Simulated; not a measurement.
# C10H11FOTi: one molecule under many settings, part 2 of 2

Gaussian basis; the settings change from run to run.

## Step 7: B2PLYP/x2c-TZVPPall

Set apart from the defaults: charge -1, multiplicity 2, finite nuclei, the search for lower states set to off.

Input file in.yaml:

```yaml
crystal:
  periodic: [false, false, false]
  atoms:
    - {symbol: O, position_ang: [-1.131012, 0.069626, -1.903347]}
    - {symbol: Ti, position_ang: [-0.321166, 0.353131, -0.245952]}
    - {symbol: F, position_ang: [-1.030923, 1.991924, 0.154712]}
    - {symbol: C, position_ang: [-1.731941, -1.546641, 0.271788]}
    - {symbol: C, position_ang: [-2.264796, -0.437875, 0.951902]}
    - {symbol: C, position_ang: [-1.320759, -0.027034, 1.917200]}
    - {symbol: C, position_ang: [-0.202404, -0.863768, 1.817713]}
    - {symbol: C, position_ang: [-0.448557, -1.801787, 0.782540]}
    - {symbol: C, position_ang: [1.968388, -0.334048, -0.233167]}
    - {symbol: C, position_ang: [1.898342, 0.932116, 0.396870]}
    - {symbol: C, position_ang: [1.526549, 1.876612, -0.578242]}
    - {symbol: C, position_ang: [1.325450, 1.200858, -1.788508]}
    - {symbol: C, position_ang: [1.600381, -0.169504, -1.577075]}
    - {symbol: H, position_ang: [-2.067527, -0.135206, -1.871145]}
    - {symbol: H, position_ang: [-2.194469, -2.082807, -0.542842]}
    - {symbol: H, position_ang: [-3.206420, 0.048966, 0.747873]}
    - {symbol: H, position_ang: [-1.414121, 0.834823, 2.559218]}
    - {symbol: H, position_ang: [0.694202, -0.799361, 2.414309]}
    - {symbol: H, position_ang: [0.216401, -2.585869, 0.455755]}
    - {symbol: H, position_ang: [2.248164, -1.261728, 0.240429]}
    - {symbol: H, position_ang: [2.100123, 1.140703, 1.436675]}
    - {symbol: H, position_ang: [1.320956, 2.919414, -0.396363]}
    - {symbol: H, position_ang: [0.944275, 1.631327, -2.700510]}
    - {symbol: H, position_ang: [1.490843, -0.953863, -2.309805]}
basis:
  gaussian: {orbitals: x2c-TZVPPall, nuclear_model: gaussian}
total_charge: -1
magnetization: {spin_polarized: true, initial_magnetization: 1}
hamiltonian: {xc: {name: B2PLYP}}
scf: {lower_state_search: off}
output: {forces: true}
```

Started as:

```
$ dft run in.yaml --threads 11 --pin off --events-out ev --progress --plain --max-ram 110592MiB --backend cuda --devices 0, --max-vram 75GiB
```

Log:

```text
Functional definition: B2PLYP
  name "B2PLYP"
  cite "Grimme, J. Chem. Phys. 124, 034108 (2006) doi:10.1063/1.2148954"
  cite "Becke, Phys. Rev. A 38, 3098 (1988) doi:10.1103/PhysRevA.38.3098"
  cite "Lee, Yang & Parr, Phys. Rev. B 37, 785 (1988) doi:10.1103/PhysRevB.37.785"
  parameter a = 0.53
  parameter c = 0.27
  exchange = (1 - a)*b88_x + a*exact_x
  correlation = (1 - c)*lyp_c + c*(mp2_os + mp2_ss)
these checks for a lower state are left out or cut short: starts, cluster_reference, orbital_swaps, neighbouring_geometries, increment
3640 factors; integrals over basis functions are off by at most 1.1e-3 eV
mean field evaluation 1: about -38505.2977 eV, gradient 6.4e1 eV
mean field evaluation 2: about -38505.7327 eV, gradient 6.4e1 eV
mean field evaluation 4: about -38514.1837 eV, gradient 4.7e1 eV
mean field evaluation 8: about -38525.1845 eV, gradient 2.7e0 eV
mean field evaluation 16: about -38525.3292 eV, gradient 1.9e-1 eV
mean field evaluation 32: about -38525.3372 eV, gradient 4.0e-2 eV
mean field -38525.33782403 eV, -1415.7800516214 hartree, gradient 2.7e-6 eV, S^2 0.754715; 0 other end points of the search recorded, 0 dependent functions left out
17 core orbitals not correlated: weight in the atoms' cores, before any rotation towards them, 1.000 or more for the frozen orbitals, at most 0.000 for the correlated occupied ones
reference -38525.33805930 eV, -1415.7800602671 hartree; 39, 38 occupied and 534, 535 virtual orbitals, 3640 factors
second order -85.29783175 eV of doubles, -0.00000000 eV of singles
the calculation of the forces begins
Total energy: -38548.36847387 eV, -1416.6264123921 hartree
Relativity: scalar
Atom 0 at    -1.131012     0.069626    -1.903347 Å, force    -1.474109    -0.399011    -2.205310 eV/Å
Atom 1 at    -0.321166     0.353131    -0.245952 Å, force     1.235322    -1.342932     1.526879 eV/Å
Atom 2 at    -1.030923     1.991924     0.154712 Å, force    -1.113236     2.151714     0.078923 eV/Å
Atom 3 at    -1.731941    -1.546641     0.271788 Å, force    -0.146252    -0.567241    -0.017398 eV/Å
Atom 4 at    -2.264796    -0.437875     0.951902 Å, force    -0.413810     0.011971     0.112862 eV/Å
Atom 5 at    -1.320759    -0.027034     1.917200 Å, force    -0.099779     0.103813     0.400586 eV/Å
Atom 6 at    -0.202404    -0.863768     1.817713 Å, force     0.147459    -0.372566     0.309795 eV/Å
Atom 7 at    -0.448557    -1.801787     0.782540 Å, force    -0.103654    -0.549448     0.275800 eV/Å
Atom 8 at     1.968388    -0.334048    -0.233167 Å, force     0.436177    -0.037453     0.056269 eV/Å
Atom 9 at     1.898342     0.932116     0.396870 Å, force     0.737890     0.312020     0.325808 eV/Å
Atom 10 at     1.526549     1.876612    -0.578242 Å, force     0.334810     0.303812     0.021767 eV/Å
Atom 11 at     1.325450     1.200858    -1.788508 Å, force     0.240350     0.287374    -0.340196 eV/Å
Atom 12 at     1.600381    -0.169504    -1.577075 Å, force     0.303623    -0.320636    -0.310346 eV/Å
Atom 13 at    -2.067527    -0.135206    -1.871145 Å, force    -0.033622     0.311776    -0.124821 eV/Å
Atom 14 at    -2.194469    -2.082807    -0.542842 Å, force     0.067906     0.097731     0.038793 eV/Å
Atom 15 at    -3.206420     0.048966     0.747873 Å, force     0.110087    -0.013394    -0.030746 eV/Å
Atom 16 at    -1.414121     0.834823     2.559218 Å, force     0.034684    -0.053420    -0.097625 eV/Å
Atom 17 at     0.694202    -0.799361     2.414309 Å, force    -0.046333     0.031897    -0.094116 eV/Å
Atom 18 at     0.216401    -2.585869     0.455755 Å, force    -0.035166     0.094090    -0.009755 eV/Å
Atom 19 at     2.248164    -1.261728     0.240429 Å, force    -0.074719     0.057552    -0.017088 eV/Å
Atom 20 at     2.100123     1.140703     1.436675 Å, force    -0.022343    -0.004253    -0.071725 eV/Å
Atom 21 at     1.320956     2.919414    -0.396363 Å, force    -0.032088    -0.111697    -0.004170 eV/Å
Atom 22 at     0.944275     1.631327    -2.700510 Å, force    -0.027490    -0.057838     0.109953 eV/Å
Atom 23 at     1.490843    -0.953863    -2.309805 Å, force    -0.025705     0.066140     0.065862 eV/Å
Dipole moment:     0.151473    -0.455356     0.334353 e Å
Checks for a lower state left out: starts, cluster_reference, orbital_swaps, neighbouring_geometries, increment
```

It took 17 s on 1 × H100 with 11 threads of AMD EPYC 7R13, shared host; peak host memory 7.6 GiB.

Largest force 2.682 eV/Å, ⟨S²⟩ 0.755.

## Step 8: B97/def2-SVP

Set apart from the defaults: the search for lower states set to light.

in.yaml, as its differences from that of step 7:

```diff
@@ -28,7 +28,5 @@
 basis:
-  gaussian: {orbitals: x2c-TZVPPall, nuclear_model: gaussian}
-total_charge: -1
-magnetization: {spin_polarized: true, initial_magnetization: 1}
-hamiltonian: {xc: {name: B2PLYP}}
-scf: {lower_state_search: off}
+  gaussian: {orbitals: def2-SVP}
+hamiltonian: {xc: {name: B97}}
+scf: {lower_state_search: light}
 output: {forces: true}
```

Started as:

```
$ dft run in.yaml --threads 11 --pin off --events-out ev --progress --plain --max-ram 110592MiB --backend cpu
```

Log:

```text
Functional definition: B97
  name "B97"
  cite "Becke, J. Chem. Phys. 107, 8554 (1997) doi:10.1063/1.475007"
  parameter cx = 0.1943
  parameter cx0 = 0.8094
  parameter cx1 = 0.5073
  parameter cx2 = 0.7481
  parameter css0 = 0.1737
  parameter css1 = 2.3487
  parameter css2 = -2.4868
  parameter cos0 = 0.9454
  parameter cos1 = 0.7471
  parameter cos2 = -4.5961
  exchange = spin_sum(e_x_unif_s*poly(b97_u_x, cx0, cx1, cx2)) + cx*exact_x
  correlation = spin_sum(e_c_pw_same_spin*poly(b97_u_same, css0, css1, css2))
      + integral(e_c_pw_opposite_spin*poly(b97_u_opposite, cos0, cos1, cos2))
2624 factors; integrals over basis functions are off by at most 1.3e-3 eV
mean field evaluation 1: about -38385.8492 eV, gradient 1.0e2 eV
mean field evaluation 2: about -37950.2290 eV, gradient 4.5e2 eV
mean field evaluation 4: about -38397.5928 eV, gradient 8.1e1 eV
mean field evaluation 8: about -38409.6676 eV, gradient 1.4e0 eV
mean field evaluation 16: about -38410.1419 eV, gradient 6.5e-3 eV
mean field -38410.14190222 eV, -1411.5466795774 hartree, gradient 3.0e-5 eV, S^2 0.000000; 0 other end points of the search recorded, 0 dependent functions left out
the calculation of the forces begins
reference -38410.14196438 eV, -1411.5466818618 hartree; 55, 55 occupied and 199, 199 virtual orbitals, 2624 factors
Total energy: -38410.14196438 eV, -1411.5466818618 hartree
Atom 0 at    -1.131012     0.069626    -1.903347 Å, force     0.294706     0.080837     0.075425 eV/Å
Atom 1 at    -0.321166     0.353131    -0.245952 Å, force    -0.265487     0.267761    -0.170666 eV/Å
Atom 2 at    -1.030923     1.991924     0.154712 Å, force     0.054779    -0.182611    -0.057950 eV/Å
Atom 3 at    -1.731941    -1.546641     0.271788 Å, force    -0.182922    -0.232804    -0.198246 eV/Å
Atom 4 at    -2.264796    -0.437875     0.951902 Å, force    -0.291453     0.111824     0.000477 eV/Å
Atom 5 at    -1.320759    -0.027034     1.917200 Å, force    -0.114304     0.181158     0.274511 eV/Å
Atom 6 at    -0.202404    -0.863768     1.817713 Å, force     0.225886    -0.024222     0.198978 eV/Å
Atom 7 at    -0.448557    -1.801787     0.782540 Å, force     0.160677    -0.237124    -0.051258 eV/Å
Atom 8 at     1.968388    -0.334048    -0.233167 Å, force     0.148235    -0.246300     0.120371 eV/Å
Atom 9 at     1.898342     0.932116     0.396870 Å, force     0.099538     0.075385     0.273347 eV/Å
Atom 10 at     1.526549     1.876612    -0.578242 Å, force     0.088810     0.352951     0.031231 eV/Å
Atom 11 at     1.325450     1.200858    -1.788508 Å, force    -0.000102     0.120011    -0.289549 eV/Å
Atom 12 at     1.600381    -0.169504    -1.577075 Å, force     0.066814    -0.203998    -0.258566 eV/Å
Atom 13 at    -2.067527    -0.135206    -1.871145 Å, force    -0.283956    -0.047263     0.035763 eV/Å
Atom 14 at    -2.194469    -2.082807    -0.542842 Å, force    -0.177881    -0.212554    -0.293223 eV/Å
Atom 15 at    -3.206420     0.048966     0.747873 Å, force    -0.360768     0.174841    -0.062803 eV/Å
Atom 16 at    -1.414121     0.834823     2.559218 Å, force    -0.045536     0.313254     0.251581 eV/Å
Atom 17 at     0.694202    -0.799361     2.414309 Å, force     0.313096     0.002540     0.254311 eV/Å
Atom 18 at     0.216401    -2.585869     0.455755 Å, force     0.230407    -0.317446    -0.105048 eV/Å
Atom 19 at     2.248164    -1.261728     0.240429 Å, force     0.150351    -0.335830     0.159098 eV/Å
Atom 20 at     2.100123     1.140703     1.436675 Å, force     0.101146     0.090810     0.381978 eV/Å
Atom 21 at     1.320956     2.919414    -0.396363 Å, force    -0.061101     0.393373     0.062920 eV/Å
Atom 22 at     0.944275     1.631327    -2.700510 Å, force    -0.125824     0.163224    -0.349257 eV/Å
Atom 23 at     1.490843    -0.953863    -2.309805 Å, force    -0.025111    -0.287816    -0.283425 eV/Å
Dipole moment:     0.107441    -0.448150     0.208989 e Å
```

Run time: 8 s. Hardware: 11 threads of AMD EPYC 7R13, shared host.

Largest force 0.414 eV/Å, dipole 2.43 D.

## Step 9: r2SCAN/def2-TZVP

This run has atoms shaken by 0.03 Å, high accuracy.

Input file in.yaml:

```yaml
crystal:
  periodic: [false, false, false]
  atoms:
    - {symbol: O, position_ang: [-1.136986, 0.053371, -1.880204]}
    - {symbol: Ti, position_ang: [-0.309754, 0.343139, -0.223829]}
    - {symbol: F, position_ang: [-0.983283, 1.970058, 0.124454]}
    - {symbol: C, position_ang: [-1.754994, -1.496641, 0.254112]}
    - {symbol: C, position_ang: [-2.280069, -0.472613, 0.947465]}
    - {symbol: C, position_ang: [-1.370779, -0.081904, 1.966869]}
    - {symbol: C, position_ang: [-0.194237, -0.911875, 1.825164]}
    - {symbol: C, position_ang: [-0.433040, -1.832341, 0.755921]}
    - {symbol: C, position_ang: [1.997748, -0.347905, -0.244131]}
    - {symbol: C, position_ang: [1.862093, 0.961084, 0.374265]}
    - {symbol: C, position_ang: [1.494436, 1.849664, -0.579450]}
    - {symbol: C, position_ang: [1.273252, 1.190796, -1.777492]}
    - {symbol: C, position_ang: [1.592686, -0.154535, -1.519685]}
    - {symbol: H, position_ang: [-2.030040, -0.078492, -1.882889]}
    - {symbol: H, position_ang: [-2.166699, -2.081987, -0.524400]}
    - {symbol: H, position_ang: [-3.189648, 0.081937, 0.683480]}
    - {symbol: H, position_ang: [-1.407838, 0.871578, 2.522427]}
    - {symbol: H, position_ang: [0.700042, -0.803271, 2.399006]}
    - {symbol: H, position_ang: [0.275846, -2.641299, 0.483495]}
    - {symbol: H, position_ang: [2.268568, -1.213975, 0.253778]}
    - {symbol: H, position_ang: [2.072096, 1.177400, 1.442240]}
    - {symbol: H, position_ang: [1.313300, 2.910570, -0.437415]}
    - {symbol: H, position_ang: [0.952132, 1.628194, -2.762354]}
    - {symbol: H, position_ang: [1.540928, -0.996408, -2.283601]}
basis:
  gaussian: {orbitals: def2-TZVP}
hamiltonian: {xc: {name: r2SCAN}}
accuracy: high
```

Started as:

```
$ dft run in.yaml --threads 11 --pin off --events-out ev --progress --plain --max-ram 110592MiB --backend cuda --devices 0, --max-vram 75GiB
```

Log:

```text
Functional definition: r2SCAN
  name "r2SCAN"
  cite "Furness, Kaplan, Ning, Perdew & Sun, J. Phys. Chem. Lett. 11, 8208 (2020) doi:10.1021/acs.jpclett.0c02405"
  cite "Furness, Kaplan, Ning, Perdew & Sun, J. Phys. Chem. Lett. 11, 9248 (2020) doi:10.1021/acs.jpclett.0c03077"
  parent r2scan
  parameter k0 = 0.174
  parameter k1 = 0.065
  parameter a1 = 4.9479
  exchange = r2scan_x(k0 = k0, k1 = k1, a1 = a1)
  correlation = r2scan_c
9059 factors; integrals over basis functions are off by at most 6.9e-8 eV
mean field evaluation 1: about -38395.9545 eV, gradient 1.2e2 eV
mean field evaluation 2: about -37932.5822 eV, gradient 5.5e2 eV
mean field evaluation 4: about -38372.7447 eV, gradient 2.0e2 eV
mean field evaluation 8: about -38429.0320 eV, gradient 3.6e-3 eV
mean field -38429.03197537 eV, -1412.2408769614 hartree, gradient 7.1e-8 eV, S^2 0.000000; 0 other end points of the search recorded, 0 dependent functions left out
reference -38429.03197676 eV, -1412.2408770124 hartree; 55, 55 occupied and 428, 428 virtual orbitals, 9059 factors
Total energy: -38429.03197676 eV, -1412.2408770124 hartree
```

It took 8.5 s on 1 × H100 with 11 threads of AMD EPYC 7R13, shared host; peak host memory 2.4 GiB.

## Step 10: r2SCANh/def2-TZVPD

Set apart from the defaults: a point charge of 0.50 e beside it, D3(BJ) with three-body dispersion, high accuracy.

Input file in.yaml:

```yaml
crystal:
  periodic: [false, false, false]
  atoms:
    - {symbol: O, position_ang: [-1.131012, 0.069626, -1.903347]}
    - {symbol: Ti, position_ang: [-0.321166, 0.353131, -0.245952]}
    - {symbol: F, position_ang: [-1.030923, 1.991924, 0.154712]}
    - {symbol: C, position_ang: [-1.731941, -1.546641, 0.271788]}
    - {symbol: C, position_ang: [-2.264796, -0.437875, 0.951902]}
    - {symbol: C, position_ang: [-1.320759, -0.027034, 1.917200]}
    - {symbol: C, position_ang: [-0.202404, -0.863768, 1.817713]}
    - {symbol: C, position_ang: [-0.448557, -1.801787, 0.782540]}
    - {symbol: C, position_ang: [1.968388, -0.334048, -0.233167]}
    - {symbol: C, position_ang: [1.898342, 0.932116, 0.396870]}
    - {symbol: C, position_ang: [1.526549, 1.876612, -0.578242]}
    - {symbol: C, position_ang: [1.325450, 1.200858, -1.788508]}
    - {symbol: C, position_ang: [1.600381, -0.169504, -1.577075]}
    - {symbol: H, position_ang: [-2.067527, -0.135206, -1.871145]}
    - {symbol: H, position_ang: [-2.194469, -2.082807, -0.542842]}
    - {symbol: H, position_ang: [-3.206420, 0.048966, 0.747873]}
    - {symbol: H, position_ang: [-1.414121, 0.834823, 2.559218]}
    - {symbol: H, position_ang: [0.694202, -0.799361, 2.414309]}
    - {symbol: H, position_ang: [0.216401, -2.585869, 0.455755]}
    - {symbol: H, position_ang: [2.248164, -1.261728, 0.240429]}
    - {symbol: H, position_ang: [2.100123, 1.140703, 1.436675]}
    - {symbol: H, position_ang: [1.320956, 2.919414, -0.396363]}
    - {symbol: H, position_ang: [0.944275, 1.631327, -2.700510]}
    - {symbol: H, position_ang: [1.490843, -0.953863, -2.309805]}
basis:
  gaussian: {orbitals: def2-TZVPD, point_charges: [{charge: 0.50, position_ang: [5.613, 0.492, -0.037]}]}
hamiltonian: {xc: {name: r2SCANh}, dispersion: d3bjatm}
accuracy: high
```

Same command.

Log:

```text
Functional definition: r2SCANh
  name "r2SCANh"
  cite "Bursch, Neugebauer, Ehlert & Grimme, J. Chem. Phys. 156, 134105 (2022) doi:10.1063/5.0086040"
  cite "Furness, Kaplan, Ning, Perdew & Sun, J. Phys. Chem. Lett. 11, 8208 (2020) doi:10.1021/acs.jpclett.0c02405"
  cite "Furness, Kaplan, Ning, Perdew & Sun, J. Phys. Chem. Lett. 11, 9248 (2020) doi:10.1021/acs.jpclett.0c03077"
  parent r2scan
  parameter a = 0.1
  parameter k0 = 0.174
  parameter k1 = 0.065
  parameter a1 = 4.9479
  exchange = (1 - a)*r2scan_x(k0 = k0, k1 = k1, a1 = a1) + a*exact_x
  correlation = r2scan_c
9805 factors; integrals over basis functions are off by at most 3.4e-8 eV
mean field evaluation 1: about -38399.4092 eV, gradient 1.2e2 eV
mean field evaluation 2: about -37986.2638 eV, gradient 5.4e2 eV
mean field evaluation 4: about -38403.3216 eV, gradient 1.3e2 eV
mean field evaluation 8: about -38428.5742 eV, gradient 2.4e0 eV
mean field evaluation 16: about -38428.7834 eV, gradient 1.3e-2 eV
mean field -38428.78345027 eV, -1412.2317438325 hartree, gradient 4.2e-8 eV, S^2 0.000000; 0 other end points of the search recorded, 0 dependent functions left out
reference -38428.78345238 eV, -1412.2317439101 hartree; 55, 55 occupied and 542, 542 virtual orbitals, 9805 factors
Total energy: -38429.05812275 eV, -1412.2418378598 hartree
```

Run time: 11 s. Hardware: 1 × H100 with 11 threads of AMD EPYC 7R13, shared host; peak host memory 2.8 GiB.

## Step 11: The runs in one table

```csv
level,charge,multiplicity,geometry,functions,energy (eV),time
BLYP/def2-SVPD,0,1,relaxed,368,-38416.004,2.5 s
SPW92/6-31G*,0,1,relaxed,238,-38246.976,2.3 s
r2SCAN50/pcseg-2,0,1,"shaken, point charge",570,-38413.167,2.3 s
RPA/cc-pVTZ,0,1,scaled,582,-38393.151,8 s
revPBE0/ANO-RCC-VTZP,0,1,relaxed,573,-38557.682,9.5 s
B2PLYP/x2c-TZVPPall,-1,2,relaxed,590,-38548.368,17 s
B97/def2-SVP,0,1,relaxed,254,-38410.142,8 s
r2SCAN/def2-TZVP,0,1,shaken,483,-38429.032,8.5 s
r2SCANh/def2-TZVPD,0,1,"relaxed, point charge",597,-38429.058,11 s
```

## Step 12: What came out

The summary covers parts 1 to 2.

| quantity | value |
| --- | --- |
| runs | 9 |
| quickest | r2SCAN50/pcseg-2, 2.3 s |
| slowest | B2PLYP/x2c-TZVPPall, 17 s |
| spread of total energies, same state and geometry | 310.7 eV |
| dipole, same state and geometry | 2.43 to 2.61 D |

In words: B2PLYP/x2c-TZVPPall took 7 times as long as r2SCAN50/pcseg-2. The jobs differ in tasks and options as well as level. The totals spread over 311 eV; they can't be compared across methods or bases. Some of these runs are scalar-relativistic and others not, which shifts the totals of all-electron atoms past neon by eV; core potentials, where a basis has them, take the core out of the total altogether. At the PBE0-D4/def2-TZVP geometry and in the same state, runs without warnings or point charges leave forces up to 0.67 eV/Å (BLYP/def2-SVPD). At that geometry and state the dipole changes by 7 % between the lowest and highest value.
